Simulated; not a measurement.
# MnCuO2 (C2/m): which magnetic order lies lowest, part 2 of 3

Aim: compare the state of MnCuO2 (C2/m) with parallel moments with one other state at the same geometry.

DFT PBE, scalar-relativistic, plane waves, PAW. The steps go on from the part before.

## 3. Antiferromagnetic, propagation vector (1, -1/2, 1/2)

input.yaml reads:

```yaml
crystal:
  lattice:
    - [1.4211991438, 2.908710603, -5.7243556233]
    - [1.4211991438, -2.908710603, -5.7243556233]
    - [-5.724034642, 0.0, -0.03410746]
  atoms:
    - { symbol: Mn, position: [0.0, 0.0, 0.0], spin: 5.0 }
    - { symbol: Cu, position: [-0.25, -0.25, -0.5], spin: 1.0 }
    - { symbol: O, position: [-0.410316003, -0.410316003, -0.5923544347] }
    - { symbol: O, position: [-0.089683997, -0.089683997, -0.4076455653] }
    - { symbol: Mn, position: [0.75, 0.25, 0.5], spin: 5.0 }
    - { symbol: Cu, position: [0.5, 0.0, 0.0], spin: 1.0 }
    - { symbol: O, position: [0.339683997, -0.160316003, -0.0923544347] }
    - { symbol: O, position: [0.660316003, 0.160316003, 0.0923544347] }
    - { symbol: Mn, position: [0.25, 0.75, 0.5], spin: -5.0 }
    - { symbol: Cu, position: [0.0, 0.5, 0.0], spin: -1.0 }
    - { symbol: O, position: [-0.160316003, 0.339683997, -0.0923544347] }
    - { symbol: O, position: [0.160316003, 0.660316003, 0.0923544347] }
    - { symbol: Mn, position: [0.5, 0.5, 0.0], spin: -5.0 }
    - { symbol: Cu, position: [0.25, 0.25, -0.5], spin: -1.0 }
    - { symbol: O, position: [0.089683997, 0.089683997, -0.5923544347] }
    - { symbol: O, position: [0.410316003, 0.410316003, -0.4076455653] }
basis:
  ecutwfc: 420
  ecutrho_ratio: 4
kpoints:
  mp_grid: { grid: [6, 6, 6] }
hamiltonian:
  xc: pbe
  pseudopotentials: { kind: paw, frozen_core: stored }
scf:
  occupations: { method: gaussian, width: 0.05 }
  lower_state_search: "off"
output:
  forces: true
  stress: true
  eigenvalues: true
  populations: true
magnetization:
  spin_polarized: true
```

Started as:

```sh
dft run input.yaml --threads 4 --pin off --max-ram 10240MiB --backend cpu --events-out ev --progress --plain --runs-dir out
```

What it wrote:

```text
Warning: RAYON_NUM_THREADS=4 ignored (pool sized by the plan → 4); use --threads N
Engine: dft, x86_64-unknown-linux-gnu
Pseudopotentials: kind: paw
Pseudopotential: Mn, paw, valence charge 15, recommended cutoff 420 eV (normal), Mn.paw
Pseudopotential: Cu, paw, valence charge 19, recommended cutoff 420 eV (normal), Cu.paw
Pseudopotential: O, paw, valence charge 6, recommended cutoff 420 eV (normal), O.paw
Functional definition: PBE
  parameter kappa = 0.804
  parameter beta = 0.06672455060314922
  exchange = pbe_x(kappa = kappa, mu = beta*pi^2/3)
  correlation = pbe_c(beta = beta)
Crystal: 16 atoms, lattice volume = 190.898 Å³
Basis set: ecut = 420 eV, 3723 PW (Γ), exchange–correlation on 90×90×80 points (8 copies of the dense FFT grid, shifted against one another)
Bands: 125, of which v1, the nominal top of the filled ones, is band 92 counted from 1 (91 counted from 0)
Symmetry: 2 space group operations
Space group: Cc (ITA 9), of the structure as read, at distance tolerance 5.8e-5 Å
Magnetic group: BNS 9.41 (UNI 48), of the structure as read, at distance tolerance 5.8e-5 Å
k-points: 68 of 216 (time reversal used)
Non-local potential: Mn, projectors of the file, l = 0: 3, l = 1: 2, l = 2: 3, l = 3: 1
Non-local potential: Cu, projectors of the file, l = 0: 3, l = 1: 2, l = 2: 3, l = 3: 1
Non-local potential: O, projectors of the file, l = 0: 2, l = 1: 2, l = 2: 1
PAW form: soft (Blöchl's): semilocal exchange-correlation on the pseudo side does not see the compensation charge
PAW one-centre angular grid: Mn, 590 points (default); XC on 64 Gauss nodes
PAW one-centre angular grid: Cu, 590 points (default); XC on 64 Gauss nodes
PAW one-centre angular grid: O, 110 points (default); XC on 64 Gauss nodes
Initial density: superposition of atomic densities (chi_scale 0.1, normalization cell, long waves kept (reshape's long-wave potential 0.20 eV rms))
Starting moments: Σ|m| = 24 μB on 8 of 16 sites
Starting magnetic order: antiferromagnet; a translation exchanges its spin sublattices: spin-degenerate at every k-point
Initial wavefunctions: pseudopotential atomic-orbital guess
Functional: x = pbe(κ = 0.804, μ = 0.2195149727645171), c = pbe(β = 0.06672455060314922)
the translation (0.5, 0.5, 0) carries every atom to within crystal.symmetry.tolerance of an atom of its element with the starting moment reversed, but both spin channels are solved: the dense FFT box has an odd point count along it
SCF iter   1: F=—  HF=-46639.582467 eV  |F-HF|=—  |Δ(HF+E_count)|=         —  Δρ=1.63e-1 (↑1.63e-1 ↓1.63e-1)  dr2=1.53e2  dr2_m=1.52e1  M=-0.000 μB ∫|m|=14.462 μB  β_m=0.30  ethr=3.10e-3  ⟨swp⟩=4.5  Hψ=53898  notcnv=0  defer=497
preconditioner: auto → Kerker (q_TF=auto, 2.712 Å⁻¹)  [metal: Δε(μ)=0.009 eV  Ē_g=11.193 eV  σ=0.050 eV  W_gap=0.10  n_scr=68 (ndim 8)  ℏωp=29.4 eV  f_vac=0.002  D(μ)=14.27/eV (n_scr^D=162)]
spin=Collinear: Kerker preconditioning applied to the charge; magnetization (m = ρ↑ − ρ↓) channel mixes plain (no charge-response kernel on spin).
SCF iter   2: F=—  HF=-46635.954828 eV  |F-HF|=—  |Δ(HF+E_count)|=    3.63e0  Δρ=8.86e-2 (↑8.86e-2 ↓8.86e-2)  dr2=1.49e1  dr2_m=8.17e0  M=0.000 μB ∫|m|=16.056 μB  β_m=0.30  ethr=3.10e-3  ⟨swp⟩=3.4  Hψ=34354  notcnv=0  defer=3084
preconditioner: auto → Resta (q_TF=auto, 2.712 Å⁻¹)  ε∞=7.0  [insulator: Δε(μ)=0.755 eV  Ē_g=12.063 eV  σ=0.050 eV  W_gap=1.00  n_scr=68 (ndim 8)  ℏωp=29.4 eV  f_vac=0.001  D(μ)=0.00/eV (n_scr^D=0)  ε∞_Penn≈7.0]
spin=Collinear: Resta preconditioning applied to the charge; magnetization (m = ρ↑ − ρ↓) channel mixes plain (no charge-response kernel on spin).
SCF iter   3: F=—  HF=-46633.807359 eV  |F-HF|=—  |Δ(HF+E_count)|=    2.15e0  Δρ=4.99e-2 (↑4.99e-2 ↓4.99e-2)  dr2=1.32e0  dr2_m=3.69e0  M=0.000 μB ∫|m|=16.065 μB  β_m=0.30  ethr=3.10e-3  ⟨swp⟩=2.8  Hψ=32518  notcnv=0  defer=3390
SCF iter   4: F=—  HF=-46634.358407 eV  |F-HF|=—  |Δ(HF+E_count)|=   5.51e-1  Δρ=3.49e-2 (↑3.49e-2 ↓3.49e-2)  dr2=3.78e-1  dr2_m=1.92e0  M=0.000 μB ∫|m|=15.949 μB  β_m=0.30  ethr=7.15e-4  ⟨swp⟩=3.1  Hψ=27398  notcnv=0  defer=3394
SCF iter   5: F=—  HF=-46634.860150 eV  |F-HF|=—  |Δ(HF+E_count)|=   5.02e-1  Δρ=2.41e-2 (↑2.41e-2 ↓2.41e-2)  dr2=1.68e-1  dr2_m=9.57e-1  M=0.000 μB ∫|m|=15.899 μB  β_m=0.30  ethr=2.06e-4  ⟨swp⟩=3.0  Hψ=27760  notcnv=0  defer=3394
Mixer restart at iter 5: flushing history
spin-set hold released at iteration 5 (site moments contracting): the magnetisation degrees of freedom join the quasi-Newton model from the next iteration; the mixer history was flushed
SCF iter   6: F=—  HF=-46634.977103 eV  |F-HF|=—  |Δ(HF+E_count)|=   1.17e-1  Δρ=1.85e-2 (↑1.85e-2 ↓1.85e-2)  dr2=6.16e-2  dr2_m=5.89e-1  M=0.000 μB ∫|m|=15.808 μB  β_m=0.64  ethr=9.15e-5  ⟨swp⟩=2.4  Hψ=24750  notcnv=0  defer=3394
SCF iter   7: F=—  HF=-46635.308235 eV  |F-HF|=—  |Δ(HF+E_count)|=   3.31e-1  Δρ=1.56e-2 (↑1.56e-2 ↓1.56e-2)  dr2=1.14e0  dr2_m=6.37e-2  M=0.000 μB ∫|m|=15.583 μB  β_m=0.57  ethr=3.35e-5  ⟨swp⟩=3.2  Hψ=30468  notcnv=0  defer=3390
SCF iter   8: F=—  HF=-46635.167002 eV  |F-HF|=—  |Δ(HF+E_count)|=   1.41e-1  Δρ=2.98e-3 (↑2.98e-3 ↓2.98e-3)  dr2=4.32e-2  dr2_m=5.41e-4  M=0.000 μB ∫|m|=15.496 μB  β_m=0.48  ethr=3.35e-5  ⟨swp⟩=2.5  Hψ=31618  notcnv=0  defer=3382
SCF iter   9: F=—  HF=-46635.158708 eV  |F-HF|=—  |Δ(HF+E_count)|=   8.29e-3  Δρ=5.80e-4 (↑5.80e-4 ↓5.80e-4)  dr2=1.26e-3  dr2_m=4.04e-4  M=0.000 μB ∫|m|=15.502 μB  β_m=0.64  ethr=2.35e-5  ⟨swp⟩=2.0  Hψ=22680  notcnv=0  defer=3386
SCF iter  10: F=—  HF=-46635.159775 eV  |F-HF|=—  |Δ(HF+E_count)|=   1.07e-3  Δρ=3.14e-4 (↑3.10e-4 ↓3.14e-4)  dr2=4.39e-4  dr2_m=9.67e-5  M=0.000 μB ∫|m|=15.490 μB  β_m=0.77  ethr=6.86e-7  ⟨swp⟩=2.0  Hψ=20535  notcnv=0  defer=3386
SCF iter  11: F=—  HF=-46635.159979 eV  |F-HF|=—  |Δ(HF+E_count)|=   2.04e-4  Δρ=8.91e-5 (↑8.91e-5 ↓8.67e-5)  dr2=4.35e-5  dr2_m=1.81e-6  M=0.000 μB ∫|m|=15.485 μB  β_m=0.89  ethr=2.38e-7  ⟨swp⟩=2.0  Hψ=20750  notcnv=0  defer=3386
SCF iter  12: F=—  HF=-46635.159316 eV  |F-HF|=—  |Δ(HF+E_count)|=   6.63e-4  Δρ=1.13e-4 (↑1.13e-4 ↓1.00e-4)  dr2=5.90e-5  dr2_m=1.55e-7  M=0.000 μB ∫|m|=15.485 μB  β_m=0.89  ethr=2.36e-8  ⟨swp⟩=2.0  Hψ=24858  notcnv=0  defer=3386
SCF iter  13: F=—  HF=-46635.159315 eV  |F-HF|=—  |Δ(HF+E_count)|=   1.22e-6  Δρ=9.62e-5 (↑8.66e-5 ↓9.62e-5)  dr2=4.27e-5  dr2_m=6.89e-8  M=0.000 μB ∫|m|=15.485 μB  β_m=0.65  ethr=2.36e-8  ⟨swp⟩=2.0  Hψ=26126  notcnv=0  defer=3386
SCF iter  14: F=—  HF=-46635.159309 eV  |F-HF|=—  |Δ(HF+E_count)|=   6.03e-6  Δρ=2.98e-5 (↑2.55e-5 ↓2.98e-5)  dr2=4.58e-6  dr2_m=2.53e-8  M=0.000 μB ∫|m|=15.485 μB  β_m=0.64  ethr=2.32e-8  ⟨swp⟩=2.0  Hψ=17437  notcnv=0  defer=3386
SCF iter  15: F=—  HF=-46635.159308 eV  |F-HF|=—  |Δ(HF+E_count)|=   3.76e-7  Δρ=1.29e-5 (↑1.13e-5 ↓1.29e-5)  dr2=8.08e-7  dr2_m=1.15e-8  M=0.000 μB ∫|m|=15.485 μB  β_m=0.70  ethr=2.49e-9  ⟨swp⟩=2.0  Hψ=20028  notcnv=0  defer=3386
SCF iter  16: F=—  HF=-46635.159308 eV  |F-HF|=—  |Δ(HF+E_count)|=   4.52e-8  Δρ=7.63e-6 (↑7.61e-6 ↓7.63e-6)  dr2=3.48e-7  dr2_m=2.03e-9  M=0.000 μB ∫|m|=15.485 μB  β_m=0.56  ethr=4.39e-10  ⟨swp⟩=2.0  Hψ=20684  notcnv=0  defer=3386
SCF iter  17: F=-46635.159308 eV  HF=-46635.159308 eV  |F-HF|=1.11e-9  |Δ(HF+E_count)|=   4.60e-8  Δρ=1.51e-6 (↑1.45e-6 ↓1.51e-6)  dr2=1.05e-8  dr2_m=1.74e-9  M=0.000 μB ∫|m|=15.485 μB  ethr=5.43e-11  ⟨swp⟩=8.5  Hψ=78176  notcnv=0
SCF 1 converged in 17 iterations: F = -46635.159308 eV  dr2 = 1.05e-8
SCF converged after 17 iterations
Magnetization: 0.0000 μB (92.0000 up, 92.0000 down)
Absolute magnetization: 15.5579 μB (∫|ρ↑−ρ↓|, with the PAW one-centre terms)
Spin contamination: 7.8526 ħ² per cell (⟨S²⟩ above its minimum at these occupations)
Per-site moments (μB) at R_I (Å): [(3.1469988406679867, 0.8016629511252781), (-5.69230312815807e-6, 0.7590035466661315), (-0.03598226193659099, 0.7590035466661322), (0.035979719218187926, 0.7590035466661315), (3.1469988406679854, 0.8016629511252781), (-5.692303128205772e-6, 0.759003546666132), (-0.035982261936590064, 0.759003546666132), (0.03597971921818778, 0.759003546666132), (-3.1469989751361847, 0.8016629511252781), (5.751942971712179e-6, 0.759003546666132), (0.03598191985262313, 0.759003546666132), (-0.03598003129194893, 0.759003546666132), (-3.1469989751361864, 0.8016629511252782), (5.751942970799353e-6, 0.7590035466661319), (0.035981919852623535, 0.7590035466661321), (-0.03598003129195001, 0.7590035466661319)]
Free energy (F): -46635.159308 eV
Harris-Foulkes:  -46635.159308 eV  (|F-HF|=1.11e-9)
Internal energy: -46635.159308 eV  (E = F + TS)
E sigma→0 (E₀):  -46635.159308 eV
Fermi energy:    10.638094 eV
--- Per-component energies (eV) ---
  E_band       = -3104.847959
  E_kinetic    = 3784.444308
  E_local      = -31027.515566  (includes V_loc(G=0)·N_el)
  E_nonlocal   = 2944.539355
  E_hartree    = 13139.247792
  E_xc         = -1386.737112
  E_vxc        = -1775.329003  (∫ρ·V_xc dr)
  E_paw        = -13131.906606  (= ΣΔE_a)
  E_vpaw       = -3309.507176  (= ΣTr[D̂ρ^β])
  E_aug_tail   = 0.020531  (compensation charges beyond the density's cutoff)
  E_ewald      = -20957.252009
  E_smearing   = -0.000000  (= −TS)
  E_closure    = 0.000000  (closes the sum)
  Σ components = -46635.159308   (vs F -46635.159308, Δ=0.00e0)
--- Forces (eV/Å), atoms counted from 1 ---
  atom   1  Mn    -0.00000440     0.06609873     0.00000830
  atom   2  Cu     0.00000040     0.00090550    -0.00000714
  atom   3  O     -0.08948298    -0.00077735     0.10363491
  atom   4  O      0.08948415    -0.00078007    -0.10363539
  atom   5  Mn    -0.00000440    -0.06609873     0.00000830
  atom   6  Cu     0.00000040    -0.00090550    -0.00000714
  atom   7  O     -0.08948298     0.00077735     0.10363491
  atom   8  O      0.08948415     0.00078007    -0.10363539
  atom   9  Mn    -0.00000350    -0.06609482     0.00000842
  atom  10  Cu    -0.00000020    -0.00090562    -0.00000876
  atom  11  O     -0.08948200     0.00077954     0.10363963
  atom  12  O      0.08948528     0.00077784    -0.10363649
  atom  13  Mn    -0.00000350     0.06609482     0.00000842
  atom  14  Cu    -0.00000020     0.00090562    -0.00000876
  atom  15  O     -0.08948200    -0.00077954     0.10363963
  atom  16  O      0.08948528    -0.00077784    -0.10363649
  max |Σ_I F_I| component: 6.98e-6 eV/Å
--- Stress (GPa, compression-positive) ---
       -0.738342       0.000000       0.573641
        0.000000      -2.529565       0.000000
        0.573639       0.000000      -0.635010
  P = ⅓ Tr σ = -1.3010 GPa (-13.010 kbar)
--- Band table (eV; the first three rows and the last of 136) ---
  k-point 0 ↑: bands = ["-101.5495", "-101.5492", "-101.5487", "-101.5487", "-71.3805", "-71.3789", "-67.3891", "-67.3873", "-59.1238", "-59.1234", "-59.1228", "-59.1228", "-58.8816", "-58.8815", "-58.8712", "-58.8704", "-58.8195", "-58.8163", "-58.8163", "-58.8153", "-40.1856", "-40.1823", "-40.1778", "-40.1743", "-39.9645", "-39.9505", "-36.4977", "-36.4961", "-36.4918", "-36.4916", "-35.6274", "-35.6117", "-9.4951", "-8.7948", "-8.4347", "-8.4322", "-8.3207", "-8.3201", "-8.2605", "-8.1749", "2.5632", "2.9186", "3.8131", "3.8150", "3.8483", "3.8693", "4.4424", "4.7393", "4.7799", "4.8008", "4.8589", "5.1076", "5.2084", "5.2770", "5.2817", "5.7557", "5.7645", "6.0992", "6.1557", "6.4667", "6.5447", "6.7582", "6.9032", "7.4732", "7.5135", "7.6435", "7.8904", "7.9192", "8.0105", "8.0344", "8.0376", "8.1643", "8.2213", "8.2480", "8.2586", "8.4510", "8.5302", "8.5522", "8.5591", "8.5728", "8.5994", "8.6001", "8.8380", "8.8724", "8.9654", "9.0449", "9.0592", "9.4845", "9.7123", "9.8015", "9.8828", "10.0349", "11.6018", "11.6159", "11.8125", "11.9088", "12.0011", "12.0395", "12.1233", "12.1399", "12.4328", "12.8173", "13.0120", "13.1466", "13.4675", "13.4885", "14.0956", "14.1217", "16.0088", "16.4891", "17.5192", "17.5229", "18.3235", "19.1933", "19.1964", "19.3147", "20.0722", "20.1867", "21.1741", "21.2290", "21.2303", "22.1088", "22.2927", "22.7442", "22.8513"]
  k-point 1 ↑: bands = ["-101.5494", "-101.5493", "-101.5487", "-101.5487", "-71.3804", "-71.3790", "-67.3890", "-67.3874", "-59.1238", "-59.1234", "-59.1228", "-59.1228", "-58.8816", "-58.8815", "-58.8711", "-58.8704", "-58.8193", "-58.8164", "-58.8163", "-58.8156", "-40.1856", "-40.1829", "-40.1772", "-40.1744", "-39.9635", "-39.9514", "-36.4979", "-36.4965", "-36.4915", "-36.4913", "-35.6264", "-35.6128", "-9.4550", "-8.8545", "-8.4409", "-8.4389", "-8.3133", "-8.3128", "-8.2448", "-8.1762", "2.6163", "2.9397", "3.5950", "3.5975", "4.0430", "4.0575", "4.4198", "4.7325", "4.7459", "4.8021", "4.8555", "5.0316", "5.0869", "5.3555", "5.3938", "5.7410", "5.7468", "6.2455", "6.2712", "6.5236", "6.6370", "6.6716", "6.9241", "7.4256", "7.4367", "7.4815", "7.8910", "7.9091", "7.9390", "7.9599", "8.1072", "8.1754", "8.2063", "8.2135", "8.2546", "8.4773", "8.5213", "8.5694", "8.5761", "8.5937", "8.6866", "8.6882", "8.8509", "8.9053", "8.9475", "9.0276", "9.0680", "9.3852", "9.6623", "9.7356", "9.8242", "10.0727", "11.6241", "11.6631", "11.7913", "11.8256", "11.9633", "12.0018", "12.1390", "12.2045", "12.5500", "12.6578", "13.0434", "13.4236", "13.5033", "13.5174", "14.0034", "14.0288", "16.1881", "16.7638", "17.3054", "17.3065", "18.3827", "19.2156", "19.4720", "19.5037", "19.8336", "19.8858", "21.0401", "21.2530", "21.5029", "21.8807", "22.6565", "22.7326", "22.8935"]
  k-point 2 ↑: bands = ["-101.5494", "-101.5493", "-101.5487", "-101.5487", "-71.3801", "-71.3793", "-67.3887", "-67.3877", "-59.1237", "-59.1235", "-59.1228", "-59.1228", "-58.8816", "-58.8815", "-58.8710", "-58.8706", "-58.8185", "-58.8165", "-58.8163", "-58.8162", "-40.1854", "-40.1840", "-40.1760", "-40.1746", "-39.9610", "-39.9540", "-36.4982", "-36.4974", "-36.4909", "-36.4907", "-35.6235", "-35.6156", "-9.3423", "-9.0012", "-8.4514", "-8.4505", "-8.3004", "-8.3001", "-8.2157", "-8.1813", "2.7511", "2.9576", "3.4054", "3.4061", "4.1932", "4.2052", "4.3777", "4.5590", "4.7608", "4.7687", "4.8992", "4.9684", "5.1012", "5.3833", "5.4213", "5.8095", "5.8207", "6.2463", "6.5157", "6.5294", "6.6519", "6.7579", "6.9894", "7.2715", "7.3638", "7.4947", "7.7607", "7.7676", "7.9402", "7.9455", "8.0973", "8.1126", "8.2148", "8.2205", "8.3194", "8.5019", "8.5124", "8.5779", "8.5783", "8.6390", "8.7925", "8.8097", "8.8141", "8.8791", "8.9007", "8.9654", "9.1081", "9.1382", "9.5697", "9.6310", "9.9207", "10.0965", "11.6393", "11.7308", "11.7741", "11.7954", "11.8733", "11.9720", "12.1803", "12.2581", "12.7135", "12.8602", "12.9299", "13.4867", "13.5238", "13.6657", "13.7819", "13.8026", "16.8838", "17.0734", "17.1041", "17.3730", "18.5688", "18.9077", "19.0279", "19.0723", "20.2216", "20.6577", "20.6716", "21.0784", "21.4515", "21.6516", "22.1584", "22.5396", "22.6008"]
  k-point 67 ↓: bands = ["-101.5493", "-101.5493", "-101.5487", "-101.5487", "-71.3797", "-71.3797", "-67.3882", "-67.3882", "-59.1236", "-59.1236", "-59.1228", "-59.1228", "-58.8816", "-58.8816", "-58.8708", "-58.8708", "-58.8175", "-58.8175", "-58.8163", "-58.8163", "-40.1849", "-40.1849", "-40.1751", "-40.1751", "-39.9575", "-39.9575", "-36.4980", "-36.4980", "-36.4906", "-36.4906", "-35.6196", "-35.6196", "-9.0497", "-9.0497", "-8.4547", "-8.4547", "-8.3738", "-8.3738", "-8.2783", "-8.2783", "3.5404", "3.5404", "3.7498", "3.7498", "3.8964", "3.8964", "3.9706", "3.9706", "4.8755", "4.8755", "5.1431", "5.1431", "5.3173", "5.3173", "5.5494", "5.5494", "5.7923", "5.7923", "5.9301", "5.9301", "6.1150", "6.1150", "6.6307", "6.6307", "7.4935", "7.4935", "7.8895", "7.8895", "8.1967", "8.1967", "8.2527", "8.2527", "8.3674", "8.3674", "8.5987", "8.5987", "8.7137", "8.7137", "8.8062", "8.8062", "8.8453", "8.8453", "8.8933", "8.8933", "9.0482", "9.0482", "9.2383", "9.2383", "9.8767", "9.8767", "9.8825", "9.8825", "11.5397", "11.5397", "11.8380", "11.8380", "11.8901", "11.8901", "12.1181", "12.1181", "12.6933", "12.6933", "13.4802", "13.4802", "13.6437", "13.6437", "13.7541", "13.7541", "16.0325", "16.0325", "17.0627", "17.0627", "19.0785", "19.0785", "20.1995", "20.1995", "20.6071", "20.6071", "21.0564", "21.0564", "21.3685", "21.3685", "21.7066", "21.7066", "22.7560"]
--- Löwdin populations: 16 sites ---
  site symbol       q [e]    m [muB]
     0     Mn     13.7007     3.6240
     1     Cu     18.4061    -0.0000
     2      O      6.8557    -0.0465
     3      O      6.8558     0.0465
     4     Mn     13.7007     3.6240
     5     Cu     18.4061    -0.0000
     6      O      6.8557    -0.0465
     7      O      6.8558     0.0465
     8     Mn     13.7007    -3.6240
     9     Cu     18.4061     0.0000
    10      O      6.8557     0.0465
    11      O      6.8558    -0.0465
    12     Mn     13.7007    -3.6240
    13     Cu     18.4061     0.0000
    14      O      6.8557     0.0465
    15      O      6.8558    -0.0465
  spilling = 0.003950 (of n_electrons = 184.000000)
```

Run time: 5.9 min. Hardware: 4 threads of AMD EPYC (Zen 3), shared host; peak memory 2.4 GiB.

In short: volume 11.931 Å³/atom, pressure -1.30 GPa, gap on the mesh 0.88 eV, moments in the atoms' spheres Mn 3.15, -3.15 μB.


## 4. The orders side by side

Orders of one name are numbered as they were run above.

```
                                               order  above the lowest (meV/atom)  largest moment (μB)  pressure (GPa)  gap on the mesh (eV)  order kept
                                       ferromagnetic                         18.5                 3.23             0.0                  0.12         yes
antiferromagnetic, propagation vector (1, -1/2, 1/2)                          0.0                 3.15            -1.3                  0.88         yes
```

The first row is the run of the earlier session that started with parallel moments (-2914.6790 eV/atom). A larger cell is measured against the parallel state in that same cell where that was run, so that mesh errors cancel.

The work goes on in this order: antiferromagnetic, propagation vector (1, -1/2, 1/2), the lowest.

(Continued in part 3 of 3.)
